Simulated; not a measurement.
# AlGaAs2: rattled cells, part 2 of 2

Aim: for AlGaAs2, compute energies and forces of randomly disturbed cells.

DFT PBEsol, scalar-relativistic, plane waves, PAW.

## 6. rms move = 0.182 Å

input.yaml

```yaml
crystal:
  lattice:
    - [2.0056614335, 1.1579691685, 6.5458783057]
    - [-2.0056614335, 1.1579691685, 6.5458783057]
    - [0.0, -2.3159383371, 6.5458783057]
  atoms:
    - { symbol: Al, position: [0.9788329048, 1.0052583436, 1.0039437937] }
    - { symbol: Ga, position: [0.5432561722, 0.472634276, 0.4884041122] }
    - { symbol: As, position: [0.1176870142, 0.18992588, 0.075241251] }
    - { symbol: As, position: [0.6102249088, 0.5821825004, 0.6824118431] }
basis:
  ecutwfc: 420
kpoints:
  mp_grid: { grid: [12, 12, 12] }
hamiltonian:
  xc: pbesol
scf:
  occupations: { method: gaussian, width: 0.05 }
output:
  forces: true
  stress: true
  eigenvalues: true
```

Started as:

```
$ dft run input.yaml --threads 2 --pin off --max-ram 5120MiB --backend cpu --events-out ev --progress --plain --runs-dir out
```

Log, shortened:

```text
Warning: RAYON_NUM_THREADS=2 ignored (pool sized by the plan → 2); use --threads N
[...]
Pseudopotentials: kind: paw
Pseudopotential: Al, paw, valence charge 3, recommended cutoff 420 eV (normal), Al.paw
Pseudopotential: Ga, paw, valence charge 13, recommended cutoff 420 eV (normal), Ga.paw
Pseudopotential: As, paw, valence charge 15, recommended cutoff 420 eV (normal), As.paw
Functional definition: PBEsol
[...]
Crystal: 4 atoms, lattice volume = 91.217 Å³
Basis set: ecut = 420 eV, 1779 PW (Γ), FFT grids on a1−a3, a2−a3, a3, exchange–correlation on 54×54×96 points (8 copies of the dense FFT grid, shifted against one another)
Bands: 28, of which v1, the nominal top of the filled ones, is band 23 counted from 1 (22 counted from 0)
Symmetry: 1 space group operations
Space group: P1 (ITA 1), of the structure as read, at distance tolerance 4.5e-5 Å
k-points: 868 of 1728 (time reversal used)
[...]
SCF iter   1: F=—  HF=-13894.645294 eV  |F-HF|=—  |Δ(HF+E_count)|=         —  Δρ=2.86e-3  dr2=1.30e-2  ethr=1.77e-3  ⟨swp⟩=6.2  Hψ=109691  notcnv=0
[...]
SCF iter   7: F=-13894.640425 eV  HF=-13894.640425 eV  |F-HF|=3.29e-8  |Δ(HF+E_count)|=   4.24e-7  Δρ=5.87e-6  dr2=2.32e-8  ethr=2.17e-10  ⟨swp⟩=8.1  Hψ=113179  notcnv=0
[...]
SCF converged after 7 iterations
Free energy (F): -13894.640425 eV
[...]
E sigma→0 (E₀):  -13894.640425 eV
Fermi energy:    7.837589 eV
[...]
--- Forces (eV/Å), atoms counted from 1 ---
  atom   1  Al     1.42870774    -1.37431577     1.25231020
  atom   2  Ga    -1.77106275     0.52070074     0.35693965
  atom   3  As     1.86224245    -0.80606870    -1.27038807
  atom   4  As    -1.51988579     1.65968697    -0.33888369
[...]
--- Stress (GPa, compression-positive) ---
        4.442169       0.780176       0.398072
        0.780181       1.701770      -1.057395
        0.398076      -1.057394      -0.248814
  P = ⅓ Tr σ = 1.9650 GPa (19.650 kbar)
--- Band table (eV; the first three rows and the last of 868) ---
[...]
```

It took 1.7 min on 2 threads of Arm Neoverse V1, shared host; peak memory 1.7 GiB.

## 7. At rms move = 0.566 Å

input.yaml

```yaml
crystal:
  lattice:
    - [2.1233371391, 1.0320843196, 6.7590571197]
    - [-1.6935415329, 1.1263166148, 6.6106977218]
    - [0.2965053646, -2.3704451315, 6.7223881459]
  atoms:
    - { symbol: Al, position: [0.9930409001, 1.0525921035, 0.9859914846] }
    - { symbol: Ga, position: [0.6880579364, 0.4359455512, 0.3987362526] }
    - { symbol: As, position: [0.0396851911, 0.2598137299, 0.0512658762] }
    - { symbol: As, position: [0.5292169723, 0.5016496154, 0.8140073866] }
basis:
  ecutwfc: 420
kpoints:
  mp_grid: { grid: [12, 12, 12] }
hamiltonian:
  xc: pbesol
scf:
  occupations: { method: gaussian, width: 0.05 }
output:
  forces: true
  stress: true
  eigenvalues: true
```

Started as:

```
$ dft run input.yaml --threads 2 --pin off --max-ram 5120MiB --backend cpu --events-out ev --progress --plain --runs-dir out
```

Log, shortened:

```text
Warning: RAYON_NUM_THREADS=2 ignored (pool sized by the plan → 2); use --threads N
[...]
[... 5 set-up lines as earlier in the session ...]
[...]
Crystal: 4 atoms, lattice volume = 88.000 Å³
Basis set: ecut = 420 eV, 1729 PW (Γ), FFT grids on a1−a2, a1−a3, a2, exchange–correlation on 54×54×96 points (8 copies of the dense FFT grid, shifted against one another)
Bands: 28, of which v1, the nominal top of the filled ones, is band 23 counted from 1 (22 counted from 0)
[... 1 set-up line as earlier in the session ...]
Space group: P1 (ITA 1), of the structure as read, at distance tolerance 4.4e-5 Å
k-points: 868 of 1728 (time reversal used)
[...]
SCF iter   1: F=—  HF=-13888.988128 eV  |F-HF|=—  |Δ(HF+E_count)|=         —  Δρ=3.06e-3  dr2=1.56e-2  ethr=1.77e-3  ⟨swp⟩=6.4  Hψ=114031  notcnv=0
[...]
SCF iter  10: F=-13888.984978 eV  HF=-13888.984978 eV  |F-HF|=6.63e-9  |Δ(HF+E_count)|=   3.87e-8  Δρ=3.13e-6  dr2=1.78e-8  ethr=1.27e-10  ⟨swp⟩=5.0  Hψ=91838  notcnv=0
[...]
SCF converged after 10 iterations
Free energy (F): -13888.984978 eV
[...]
E sigma→0 (E₀):  -13888.984601 eV
Entropy (-TS):   -0.000754 eV (-0.189 meV/atom)
Fermi energy:    8.092896 eV
[...]
--- Forces (eV/Å), atoms counted from 1 ---
  atom   1  Al     0.91510394    -0.86078635    -2.93291189
  atom   2  Ga    -9.99105119   -10.81153707    11.42071232
  atom   3  As     9.78411876    10.67693325    -7.85934265
  atom   4  As    -0.70818960     0.99538835    -0.62843637
[...]
--- Stress (GPa, compression-positive) ---
       24.000145      16.855681     -18.283873
       16.855674      16.006539     -20.992406
      -18.283865     -20.992415      33.405311
  P = ⅓ Tr σ = 24.4707 GPa (244.707 kbar)
--- Band table (eV; the first three rows and the last of 868) ---
[...]
```

It took 2.1 min on 2 threads of Arm Neoverse V1, shared host; peak memory 1.6 GiB.

## 8. rms move = 0.089 Å

input.yaml

```yaml
crystal:
  lattice:
    - [1.9849320729, 1.0180912109, 6.4399207036]
    - [-2.0112978697, 1.3137670973, 6.3956939879]
    - [0.2428799304, -2.3327177105, 6.4179593744]
  atoms:
    - { symbol: Al, position: [1.0129239791, 1.008674905, 0.9743945759] }
    - { symbol: Ga, position: [0.4884566935, 0.4881339873, 0.5080247587] }
    - { symbol: As, position: [0.1226053801, 0.1363448865, 0.1273452381] }
    - { symbol: As, position: [0.6260149473, 0.6168472212, 0.6402364273] }
basis:
  ecutwfc: 420
kpoints:
  mp_grid: { grid: [12, 12, 12] }
hamiltonian:
  xc: pbesol
scf:
  occupations: { method: gaussian, width: 0.05 }
output:
  forces: true
  stress: true
  eigenvalues: true
```

Started as:

```
$ dft run input.yaml --threads 2 --pin off --max-ram 5120MiB --backend cpu --events-out ev --progress --plain --runs-dir out
```

Log, shortened:

```text
[...]
SCF converged after 8 iterations
Free energy (F): -13894.567727 eV
[...]
E sigma→0 (E₀):  -13894.567711 eV
Entropy (-TS):   -0.000031 eV (-0.008 meV/atom)
Fermi energy:    7.710138 eV
[...]
--- Forces (eV/Å), atoms counted from 1 ---
  atom   1  Al    -1.57754810    -1.40016550     0.74175550
  atom   2  Ga    -1.61278515    -0.07816848     1.41483401
  atom   3  As     1.65713726     0.09224470    -1.19167691
  atom   4  As     1.53318712     1.38608781    -0.96493903
[...]
--- Stress (GPa, compression-positive) ---
        8.137924      11.024794      -5.518566
       11.024789       2.950457      -1.483870
       -5.518569      -1.483872       0.172557
  P = ⅓ Tr σ = 3.7536 GPa (37.536 kbar)
--- Band table (eV; the first three rows and the last of 868) ---
[...]
```

Run time: 1.9 min. Hardware: 2 threads of Arm Neoverse V1, shared host; peak memory 1.7 GiB.

## 9. The scan collected

All points in order; energies are free energies above the reference cell:

| rms move (Å) | ΔE (meV/atom) | largest force (eV/Å) | shortest distance (Å) | pressure (GPa) | gap on the mesh (eV) |
| --- | --- | --- | --- | --- | --- |
| 0.000 | 0.0 | 0.04 | 2.45 | -0.1 | 0.81 |
| 0.058 | 101.9 | 1.36 | 2.31 | 6.9 | 0.40 |
| 0.089 | 180.6 | 2.28 | 2.23 | 3.8 | 0.04 |
| 0.182 | 162.5 | 2.39 | 2.26 | 2.0 | 0.40 |
| 0.447 | 3162.7 | 37.23 | 1.58 | 43.4 | 0.00 |
| 0.566 | 1576.3 | 18.63 | 1.77 | 24.5 | 0.00 |

Where the gap reads zero, the mesh chosen for the insulator is on the coarse side.

## 10. Outcome

What follows sums up all 2 parts.

| quantity | value |
| --- | --- |
| costliest cell | 3162.7 meV/atom at an rms move of 0.447 Å |

The cost runs from 101.9 to 3162.7 meV/atom. Energy over the square of the rms move lies between 4.9 and 30.5 eV/Å² per atom; a harmonic solid under isotropic random moves would keep it roughly constant, while strain and close contacts change it. The gap on the mesh, 0.81 eV at the start, reads zero at rms move = 0.447. Where forces pass 15 eV/Å atoms stand far too close, the PAW spheres overlap strongly and those numbers are rough.
